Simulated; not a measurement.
**SnO: N on a O site**

Aim: put N on a O site into a supercell of SnO (Pmn2_1 host), relax it, and see where its spin, its levels and any extra charge sit.

Program: an electronic-structure code. Level of theory: DFT PBE, scalar-relativistic, plane waves, PAW. These are calculated values, not measurements.

## Step 1: The structure to begin with

It takes space group Pmn2_1 (No. 31, orthorhombic). The conventional cell has a = 3.355 Å, b = 5.674 Å, c = 4.222 Å, α = 90.00°, β = 90.00°, γ = 90.00°. Sn (site symmetry m) has 3 O at 2.15 to 2.16 Å in its first shell of neighbours. O (site symmetry m) is surrounded by 3 Sn at 2.15 to 2.16 Å.

Coordinates:

```xyz
64
Lattice="-6.7100 0.0000 -8.4439 -6.7100 0.0000 8.4439 6.7100 11.3482 0.0000" Properties=species:S:1:pos:R:3 pbc="T T T"
Sn   -6.7100    1.3159   -6.2775
Sn   -6.7100    6.9900   -2.0555
Sn   -3.3550    1.3159   -2.0555
Sn   -3.3550    6.9900   -6.2775
Sn   -3.3550    6.9900   -2.0555
Sn   -3.3550    6.9900    2.1665
Sn  -10.0650    1.3159   -2.0555
Sn  -10.0650    1.3159    2.1665
Sn    0.0000    6.9900   -2.0555
Sn    0.0000    6.9900    2.1665
Sn   -6.7100    1.3159   -2.0555
Sn   -6.7100    1.3159    2.1665
Sn   -6.7100    1.3159    6.3884
Sn   -6.7100    6.9900    2.1665
Sn   -3.3550    1.3159    2.1665
Sn   -3.3550    6.9900    6.3884
Sn    1.6775    4.3582    0.0555
Sn    1.6775   10.0323    4.2775
Sn   -1.6775    4.3582   -4.1665
Sn    5.0325   10.0323    0.0555
Sn   -1.6775   10.0323   -4.1665
Sn   -1.6775   10.0323    0.0555
Sn   -1.6775    4.3582    4.2775
Sn   -8.3875    4.3582    0.0555
Sn    1.6775   10.0323   -4.1665
Sn    1.6775   10.0323    0.0555
Sn   -5.0325    4.3582   -4.1665
Sn   -5.0325    4.3582    0.0555
Sn   -5.0325    4.3582    4.2775
Sn   -5.0325   10.0323    0.0555
Sn   -1.6775    4.3582    0.0555
Sn   -1.6775   10.0323    4.2775
O     0.0000    5.0570    3.1110
O     0.0000   10.7311    7.3330
O    -3.3550    5.0570   -1.1110
O     3.3550   10.7311    3.1110
O    -3.3550   10.7311   -1.1110
O    -3.3550   10.7311    3.1110
O    -3.3550    5.0570    7.3330
O    -3.3550    5.0570   -5.3329
O     0.0000   10.7311   -1.1110
O     0.0000   10.7311    3.1110
O    -6.7100    5.0570   -1.1110
O    -6.7100    5.0570    3.1110
O     0.0000    5.0570   -1.1110
O     0.0000   10.7311   -5.3329
O    -3.3550    5.0570    3.1110
O     3.3550   10.7311   -1.1110
O   -11.7425    0.6171    1.0000
O    -5.0325    6.2912   -3.2220
O    -8.3875    0.6171    5.2220
O    -8.3875    6.2912    1.0000
O    -1.6775    6.2912   -3.2220
O    -1.6775    6.2912    1.0000
O    -8.3875    0.6171   -3.2220
O    -8.3875    0.6171    1.0000
O    -5.0325    6.2912    5.2220
O     1.6775    6.2912    1.0000
O    -5.0325    0.6171   -3.2220
O    -5.0325    0.6171    1.0000
O    -5.0325    0.6171    5.2220
O    -5.0325    6.2912    1.0000
O    -1.6775    0.6171    1.0000
O    -1.6775    6.2912    5.2220
```

The runs take a perfect supercell of 64 atoms; the defect goes to fractional position (0.039, 0.407, 0.446).

## Step 2: The perfect supercell

File input.yaml:

```yaml
crystal:
  lattice:
    - [-6.71001, 0.0, -8.44394]
    - [-6.71001, 0.0, 8.44394]
    - [6.71001, 11.348208, 0.0]
  atoms:
    - { symbol: Sn, position: [0.929691, 0.186263, 0.115954] }
    - { symbol: Sn, position: [0.929691, 0.686263, 0.615954] }
    - { symbol: Sn, position: [0.429691, 0.186263, 0.115954] }
    - { symbol: Sn, position: [0.929691, 0.186263, 0.615954] }
    - { symbol: Sn, position: [0.679691, 0.436263, 0.615954] }
    - { symbol: Sn, position: [0.429691, 0.686263, 0.615954] }
    - { symbol: Sn, position: [0.929691, 0.686263, 0.115954] }
    - { symbol: Sn, position: [0.679691, 0.936263, 0.115954] }
    - { symbol: Sn, position: [0.429691, 0.186263, 0.615954] }
    - { symbol: Sn, position: [0.179691, 0.436263, 0.615954] }
    - { symbol: Sn, position: [0.679691, 0.436263, 0.115954] }
    - { symbol: Sn, position: [0.429691, 0.686263, 0.115954] }
    - { symbol: Sn, position: [0.179691, 0.936263, 0.115954] }
    - { symbol: Sn, position: [0.679691, 0.936263, 0.615954] }
    - { symbol: Sn, position: [0.179691, 0.436263, 0.115954] }
    - { symbol: Sn, position: [0.179691, 0.936263, 0.615954] }
    - { symbol: Sn, position: [0.063737, 0.070309, 0.384046] }
    - { symbol: Sn, position: [0.063737, 0.570309, 0.884046] }
    - { symbol: Sn, position: [0.563737, 0.070309, 0.384046] }
    - { symbol: Sn, position: [0.063737, 0.070309, 0.884046] }
    - { symbol: Sn, position: [0.813737, 0.320309, 0.884046] }
    - { symbol: Sn, position: [0.563737, 0.570309, 0.884046] }
    - { symbol: Sn, position: [0.063737, 0.570309, 0.384046] }
    - { symbol: Sn, position: [0.813737, 0.820309, 0.384046] }
    - { symbol: Sn, position: [0.563737, 0.070309, 0.884046] }
    - { symbol: Sn, position: [0.313737, 0.320309, 0.884046] }
    - { symbol: Sn, position: [0.813737, 0.320309, 0.384046] }
    - { symbol: Sn, position: [0.563737, 0.570309, 0.384046] }
    - { symbol: Sn, position: [0.313737, 0.820309, 0.384046] }
    - { symbol: Sn, position: [0.813737, 0.820309, 0.884046] }
    - { symbol: Sn, position: [0.313737, 0.320309, 0.384046] }
    - { symbol: Sn, position: [0.313737, 0.820309, 0.884046] }
    - { symbol: O, position: [0.038598, 0.407027, 0.445625] }
    - { symbol: O, position: [0.038598, 0.907027, 0.945625] }
    - { symbol: O, position: [0.538598, 0.407027, 0.445625] }
    - { symbol: O, position: [0.038598, 0.407027, 0.945625] }
    - { symbol: O, position: [0.788598, 0.657027, 0.945625] }
    - { symbol: O, position: [0.538598, 0.907027, 0.945625] }
    - { symbol: O, position: [0.038598, 0.907027, 0.445625] }
    - { symbol: O, position: [0.788598, 0.157027, 0.445625] }
    - { symbol: O, position: [0.538598, 0.407027, 0.945625] }
    - { symbol: O, position: [0.288598, 0.657027, 0.945625] }
    - { symbol: O, position: [0.788598, 0.657027, 0.445625] }
    - { symbol: O, position: [0.538598, 0.907027, 0.445625] }
    - { symbol: O, position: [0.288598, 0.157027, 0.445625] }
    - { symbol: O, position: [0.788598, 0.157027, 0.945625] }
    - { symbol: O, position: [0.288598, 0.657027, 0.445625] }
    - { symbol: O, position: [0.288598, 0.157027, 0.945625] }
    - { symbol: O, position: [0.842973, 0.961402, 0.054375] }
    - { symbol: O, position: [0.842973, 0.461402, 0.554375] }
    - { symbol: O, position: [0.342973, 0.961402, 0.054375] }
    - { symbol: O, position: [0.842973, 0.961402, 0.554375] }
    - { symbol: O, position: [0.592973, 0.211402, 0.554375] }
    - { symbol: O, position: [0.342973, 0.461402, 0.554375] }
    - { symbol: O, position: [0.842973, 0.461402, 0.054375] }
    - { symbol: O, position: [0.592973, 0.711402, 0.054375] }
    - { symbol: O, position: [0.342973, 0.961402, 0.554375] }
    - { symbol: O, position: [0.092973, 0.211402, 0.554375] }
    - { symbol: O, position: [0.592973, 0.211402, 0.054375] }
    - { symbol: O, position: [0.342973, 0.461402, 0.054375] }
    - { symbol: O, position: [0.092973, 0.711402, 0.054375] }
    - { symbol: O, position: [0.592973, 0.711402, 0.554375] }
    - { symbol: O, position: [0.092973, 0.211402, 0.054375] }
    - { symbol: O, position: [0.092973, 0.711402, 0.554375] }
basis:
  ecutwfc: 420
  fft_grid_basis: typed
kpoints:
  mp_grid: { grid: [1, 1, 1] }
hamiltonian:
  xc: pbe
  pseudopotentials: { kind: paw }
scf:
  occupations: { method: gaussian, width: 0.05 }
output:
  forces: true
  stress: false
  eigenvalues: true
  bader: false
  write_density: true
  volumetric_format: npy
```

On the command line:

```
$ dft run input.yaml --threads 8 --pin off --max-ram 16384MiB --backend cpu --events-out ev --progress --plain --runs-dir out
```

What it wrote (excerpt; [...] marks lines left out):

```text
Warning: RAYON_NUM_THREADS=8 ignored (pool sized by the plan → 8); use --threads N
[...]
Pseudopotentials: kind: paw
Pseudopotential: Sn, paw, valence charge 14, recommended cutoff 420 eV (normal), Sn.paw
Pseudopotential: O, paw, valence charge 6, recommended cutoff 420 eV (normal), O.paw
Functional definition: PBE
[...]
Crystal: 64 atoms, lattice volume = 1285.954 Å³
Basis set: ecut = 420 eV, 25067 PW (Γ), exchange–correlation on 150×150×180 points (8 copies of the dense FFT grid, shifted against one another)
Bands: 384, of which v1, the nominal top of the filled ones, is band 320 counted from 1 (319 counted from 0)
Symmetry: 64 space group operations
[...]
SCF iter   7: F=-210930.312498 eV  HF=-210930.312498 eV  |F-HF|=1.68e-8  |Δ(HF+E_count)|=   5.59e-7  Δρ=1.09e-6  dr2=1.56e-8  ethr=1.56e-11  ⟨swp⟩=10.0  Hψ=1592  notcnv=0
[...]
SCF converged after 7 iterations
Free energy (F): -210930.312498 eV
[...]
E sigma→0 (E₀):  -210930.312498 eV
Fermi energy:    8.243582 eV
[...]
--- Forces (eV/Å), atoms counted from 1 ---
  atom   1  Sn    -0.00000000    -0.11344328     0.03506080
  atom   2  Sn    -0.00000000    -0.11344328     0.03506080
  atom   3  Sn    -0.00000000    -0.11344328     0.03506080
  atom   4  Sn    -0.00000000    -0.11344328     0.03506080
  atom   5  Sn    -0.00000000    -0.11344328     0.03506080
  atom   6  Sn    -0.00000000    -0.11344328     0.03506080
  atom   7  Sn    -0.00000000    -0.11344328     0.03506080
  atom   8  Sn    -0.00000000    -0.11344328     0.03506080
[...]
--- Band table (eV) ---
[...]
```

Run time: 10 s. Hardware: 8 threads of Arm Neoverse N1, shared host; peak memory 1.7 GiB.

## Step 3: Relaxing the defect cell


input.yaml, as its differences from that of step 2:

```diff
@@ -15,3 +15,3 @@
     - { symbol: Sn, position: [0.429691, 0.186263, 0.615954] }
-    - { symbol: Sn, position: [0.179691, 0.436263, 0.615954] }
+    - { symbol: Sn, position: [0.1844060037, 0.4372400093, 0.62210013], spin: 0.5 }
     - { symbol: Sn, position: [0.679691, 0.436263, 0.115954] }
@@ -28,3 +28,3 @@
     - { symbol: Sn, position: [0.563737, 0.570309, 0.884046] }
-    - { symbol: Sn, position: [0.063737, 0.570309, 0.384046] }
+    - { symbol: Sn, position: [0.0699785444, 0.5739563761, 0.3895809883], spin: 0.5 }
     - { symbol: Sn, position: [0.813737, 0.820309, 0.384046] }
@@ -32,3 +32,3 @@
     - { symbol: Sn, position: [0.313737, 0.320309, 0.884046] }
-    - { symbol: Sn, position: [0.813737, 0.320309, 0.384046] }
+    - { symbol: Sn, position: [0.8110291567, 0.3181921954, 0.3861280374], spin: 0.5 }
     - { symbol: Sn, position: [0.563737, 0.570309, 0.384046] }
@@ -38,3 +38,3 @@
     - { symbol: Sn, position: [0.313737, 0.820309, 0.884046] }
-    - { symbol: O, position: [0.038598, 0.407027, 0.445625] }
+    - { symbol: "N", position: [0.0372496825, 0.4105378987, 0.4453814803], spin: 0.5 }
     - { symbol: O, position: [0.038598, 0.907027, 0.945625] }
@@ -55,3 +55,3 @@
     - { symbol: O, position: [0.842973, 0.961402, 0.054375] }
-    - { symbol: O, position: [0.842973, 0.461402, 0.554375] }
+    - { symbol: O, position: [0.8417199446, 0.4607239904, 0.5532212568] }
     - { symbol: O, position: [0.342973, 0.961402, 0.054375] }
@@ -59,3 +59,3 @@
     - { symbol: O, position: [0.592973, 0.211402, 0.554375] }
-    - { symbol: O, position: [0.342973, 0.461402, 0.554375] }
+    - { symbol: O, position: [0.3504143607, 0.464926412, 0.553447927] }
     - { symbol: O, position: [0.842973, 0.461402, 0.054375] }
@@ -63,3 +63,3 @@
     - { symbol: O, position: [0.342973, 0.961402, 0.554375] }
-    - { symbol: O, position: [0.092973, 0.211402, 0.554375] }
+    - { symbol: O, position: [0.0854046511, 0.2138614266, 0.5513764893] }
     - { symbol: O, position: [0.592973, 0.211402, 0.054375] }
@@ -69,3 +69,5 @@
     - { symbol: O, position: [0.092973, 0.211402, 0.054375] }
-    - { symbol: O, position: [0.092973, 0.711402, 0.554375] }
+    - { symbol: O, position: [0.0960256714, 0.719369293, 0.5573291863] }
+magnetization:
+  spin_polarized: true
 basis:
@@ -83,5 +85,10 @@
   stress: false
-  eigenvalues: true
+  eigenvalues: false
   bader: false
-  write_density: true
+  write_density: false
   volumetric_format: npy
+  populations: true
+relax:
+  adjacent_minimum: "off"
+  max_steps: 30
+  f_tol: 0.05
```

On the command line:

```
$ dft run input.yaml --threads 8 --pin off --max-ram 16384MiB --backend cpu --events-out ev --progress --plain --runs-dir out
```

What it wrote:

```text
settings of this run that can trade accuracy for cost: output.eigenvalues: false. Do not mix this run's numbers with those of runs without the same settings; the input reference describes each key
Warning: RAYON_NUM_THREADS=8 ignored (pool sized by the plan → 8); use --threads N
Engine: dft, aarch64-unknown-linux-gnu
[... 2 set-up lines as earlier in the session ...]
Pseudopotential: N, paw, valence charge 5, recommended cutoff 420 eV (normal), N.paw
[... 2 set-up lines as earlier in the session ...]
  parameter kappa = 0.804
  parameter beta = 0.06672455060314922
  exchange = pbe_x(kappa = kappa, mu = beta*pi^2/3)
  correlation = pbe_c(beta = beta)
Crystal: 64 atoms, lattice volume = 1285.954 Å³
Basis set: ecut = 420 eV, 25067 PW (Γ), exchange–correlation on 150×150×180 points (8 copies of the dense FFT grid, shifted against one another)
Bands: 385, of which v1, the nominal top of the filled ones, is band 320 counted from 1 (319 counted from 0)
Symmetry: 1 space group operations
Space group: P1 (ITA 1), of the structure as read, at distance tolerance 1.1e-4 Å
Magnetic group: BNS 1.1 (UNI 1), of the structure as read, at distance tolerance 1.1e-4 Å
k-points: 1
Non-local potential: Sn, projectors of the file, l = 0: 2, l = 1: 2, l = 2: 2, l = 3: 2
Non-local potential: N, projectors of the file, l = 0: 2, l = 1: 2, l = 2: 1
Non-local potential: O, projectors of the file, l = 0: 2, l = 1: 2, l = 2: 1
PAW form: soft (Blöchl's): semilocal exchange-correlation on the pseudo side does not see the compensation charge
PAW one-centre angular grid: Sn, 590 points (default); XC on 64 Gauss nodes
PAW one-centre angular grid: N, 110 points (default); XC on 64 Gauss nodes
PAW one-centre angular grid: O, 110 points (default); XC on 64 Gauss nodes
Initial density: superposition of atomic densities (chi_scale 0.1, normalization cell, long waves kept (reshape's long-wave potential 0.42 eV rms))
Starting moments: Σ|m| = 2 μB on 4 of 64 sites
Initial wavefunctions: pseudopotential atomic-orbital guess
Functional: x = pbe(κ = 0.804, μ = 0.2195149727645171), c = pbe(β = 0.06672455060314922)
SCF iter   1: F=—  HF=-210759.116223 eV  |F-HF|=—  |Δ(HF+E_count)|=         —  Δρ=3.02e-2 (↑2.59e-2 ↓3.02e-2)  dr2=6.17e1  dr2_m=6.04e-1  M=0.074 μB ∫|m|=0.225 μB  β_m=0.30  ethr=3.10e-3  ⟨swp⟩=6.0  Hψ=2901  notcnv=0
preconditioner: auto → Kerker (q_TF=auto, 2.428 Å⁻¹)  [metal: Δε(μ)=0.007 eV  Ē_g=18.007 eV  σ=0.050 eV  W_gap=0.07  n_scr=318 (ndim 8)  ℏωp=26.2 eV  f_vac=0.000  D(μ)=22.47/eV (n_scr^D=112)]
spin=Collinear: Kerker preconditioning applied to the charge; magnetization (m = ρ↑ − ρ↓) channel mixes plain (no charge-response kernel on spin).
SCF iter   2: F=—  HF=-210752.173846 eV  |F-HF|=—  |Δ(HF+E_count)|=    6.94e0  Δρ=1.93e-2 (↑1.67e-2 ↓1.93e-2)  dr2=3.10e1  dr2_m=2.95e-1  M=0.101 μB ∫|m|=0.213 μB  β_m=0.30  ethr=3.10e-3  ⟨swp⟩=2.0  Hψ=1156  notcnv=0  defer=118
SCF iter   3: F=—  HF=-210747.000964 eV  |F-HF|=—  |Δ(HF+E_count)|=    5.17e0  Δρ=9.79e-3 (↑9.79e-3 ↓9.23e-3)  dr2=7.92e0  dr2_m=1.40e-1  M=0.393 μB ∫|m|=0.441 μB  β_m=0.30  ethr=3.10e-3  ⟨swp⟩=4.0  Hψ=1362  notcnv=0  defer=118
SCF iter   4: F=—  HF=-210745.520160 eV  |F-HF|=—  |Δ(HF+E_count)|=    1.48e0  Δρ=5.48e-3 (↑4.24e-3 ↓5.48e-3)  dr2=3.76e0  dr2_m=7.18e-2  M=0.241 μB ∫|m|=0.316 μB  β_m=0.30  ethr=1.24e-3  ⟨swp⟩=2.0  Hψ=1039  notcnv=0  defer=118
SCF iter   5: F=—  HF=-210745.187224 eV  |F-HF|=—  |Δ(HF+E_count)|=   3.33e-1  Δρ=3.92e-3 (↑3.92e-3 ↓3.83e-3)  dr2=1.47e0  dr2_m=3.49e-2  M=0.341 μB ∫|m|=0.394 μB  β_m=0.30  ethr=5.89e-4  ⟨swp⟩=2.0  Hψ=922  notcnv=0  defer=118
SCF iter   6: F=—  HF=-210745.072992 eV  |F-HF|=—  |Δ(HF+E_count)|=   1.14e-1  Δρ=2.49e-3 (↑1.89e-3 ↓2.49e-3)  dr2=4.35e-1  dr2_m=1.72e-2  M=0.397 μB ∫|m|=0.446 μB  β_m=0.30  ethr=2.29e-4  ⟨swp⟩=2.0  Hψ=1228  notcnv=0  defer=118
[... 162 lines left out ...]
    - { symbol: O, position: [0.5402477606815413, 0.4094131672726091, 0.9504903110981469] }
    - { symbol: O, position: [0.2888757225781541, 0.65772626345454, 0.94746360655322] }
    - { symbol: O, position: [0.787574827793653, 0.6589908577902319, 0.4450642888788078] }
    - { symbol: O, position: [0.5427116274698749, 0.908810258248762, 0.45024186896066604] }
    - { symbol: O, position: [0.28224613546314, 0.16281255848153486, 0.4439560827178892] }
    - { symbol: O, position: [0.7868789321534477, 0.1556676779305307, 0.9433956040492428] }
    - { symbol: O, position: [0.29652229535143126, 0.6598531636316128, 0.4500587376675903] }
    - { symbol: O, position: [0.2901902833643532, 0.1583346992396007, 0.9486704416031465] }
    - { symbol: O, position: [0.8409603899567153, 0.9598051704900443, 0.051760588893954934] }
    - { symbol: O, position: [0.8350383735380141, 0.4595420854277258, 0.5482190535337542] }
    - { symbol: O, position: [0.3420702186721903, 0.9597089681384661, 0.052328760075311655] }
    - { symbol: O, position: [0.8461823097642973, 0.9607208632398843, 0.5574427025472071] }
    - { symbol: O, position: [0.5873840470134973, 0.21244194275801476, 0.5497977817084118] }
    - { symbol: O, position: [0.35189979710059416, 0.4663724783928318, 0.5617931147591894] }
    - { symbol: O, position: [0.842102023089962, 0.4595770377635736, 0.052620735734633835] }
    - { symbol: O, position: [0.5915221306615328, 0.7116559928840862, 0.053335869044537416] }
    - { symbol: O, position: [0.33877765157083956, 0.9637421136654392, 0.5498948829026452] }
    - { symbol: O, position: [0.09656101476372447, 0.2112735299280361, 0.5617911004134233] }
    - { symbol: O, position: [0.5921301232092142, 0.20959810419846084, 0.05250292146240728] }
    - { symbol: O, position: [0.3408697156734075, 0.4610054871943039, 0.053387020420817055] }
    - { symbol: O, position: [0.0918354787990932, 0.7094981096426785, 0.05247248988509695] }
    - { symbol: O, position: [0.598241679234166, 0.7126616744807155, 0.5574729125085686] }
    - { symbol: O, position: [0.0911573859657121, 0.2100128306249962, 0.05178593533142121] }
    - { symbol: O, position: [0.090003929250211, 0.7145688256750469, 0.5481457847944534] }
--- Löwdin populations: 64 sites ---
  site symbol       q [e]    m [muB]
     0     Sn     13.1594     0.0009
     1     Sn     13.1488     0.0147
     2     Sn     13.1564     0.0082
     3     Sn     13.1634     0.0011
     4     Sn     13.1515     0.0156
     5     Sn     13.1633     0.0011
     6     Sn     13.1564     0.0083
     7     Sn     13.1512     0.0144
     8     Sn     13.1600     0.0013
     9     Sn     13.1778     0.0971
    10     Sn     13.1561     0.0123
    11     Sn     13.1632     0.0011
    12     Sn     13.1571     0.0064
    13     Sn     13.1613     0.0031
    14     Sn     13.1511     0.0145
    15     Sn     13.1511     0.0158
    16     Sn     13.1576     0.0116
    17     Sn     13.1555     0.0142
    18     Sn     13.1607     0.0017
    19     Sn     13.1592     0.0037
    20     Sn     13.1628     0.0020
    21     Sn     13.1483     0.0169
    22     Sn     13.2163     0.0344
    23     Sn     13.1570     0.0046
    24     Sn     13.1627     0.0020
    25     Sn     13.1484     0.0166
    26     Sn     13.2166     0.0336
    27     Sn     13.1569     0.0045
    28     Sn     13.1605     0.0017
    29     Sn     13.1593     0.0036
    30     Sn     13.1574     0.0118
    31     Sn     13.1553     0.0146
    32      N      5.8672     0.1562
    33      O      6.7656     0.0040
    34      O      6.7620     0.0119
    35      O      6.7650     0.0102
    36      O      6.7658     0.0113
    37      O      6.7650     0.0102
    38      O      6.7620     0.0119
    39      O      6.7650     0.0089
    40      O      6.7633     0.0156
    41      O      6.7662     0.0041
    42      O      6.7640     0.0074
    43      O      6.7687     0.0034
    44      O      6.7645     0.0078
    45      O      6.7668     0.0018
    46      O      6.7650     0.0090
    47      O      6.7658     0.0111
    48      O      6.7656     0.0055
    49      O      6.7613     0.0269
    50      O      6.7636     0.0124
    51      O      6.7640     0.0059
    52      O      6.7661     0.0052
    53      O      6.7602     0.0210
    54      O      6.7651     0.0038
    55      O      6.7648     0.0126
    56      O      6.7661     0.0053
    57      O      6.7601     0.0210
    58      O      6.7651     0.0039
    59      O      6.7648     0.0126
    60      O      6.7636     0.0122
    61      O      6.7641     0.0059
    62      O      6.7656     0.0055
    63      O      6.7613     0.0272
  spilling = 0.003559 (of n_electrons = 639.000000)
settings of this run that can trade accuracy for cost: output.eigenvalues: false. Do not mix this run's numbers with those of runs without the same settings; the input reference describes each key
```

Wall time 3 min (8 threads of Arm Neoverse N1, shared host); peak memory 2.8 GiB.

```csv
step,energy from step 1 (eV),largest force component (eV/Å)
1,0.000,1.550
2,-0.264,0.361
3,-0.321,0.116
4,-0.330,0.098
5,-0.339,0.069
6,-0.342,0.028
```

(Part 1 of 3 ends here.)
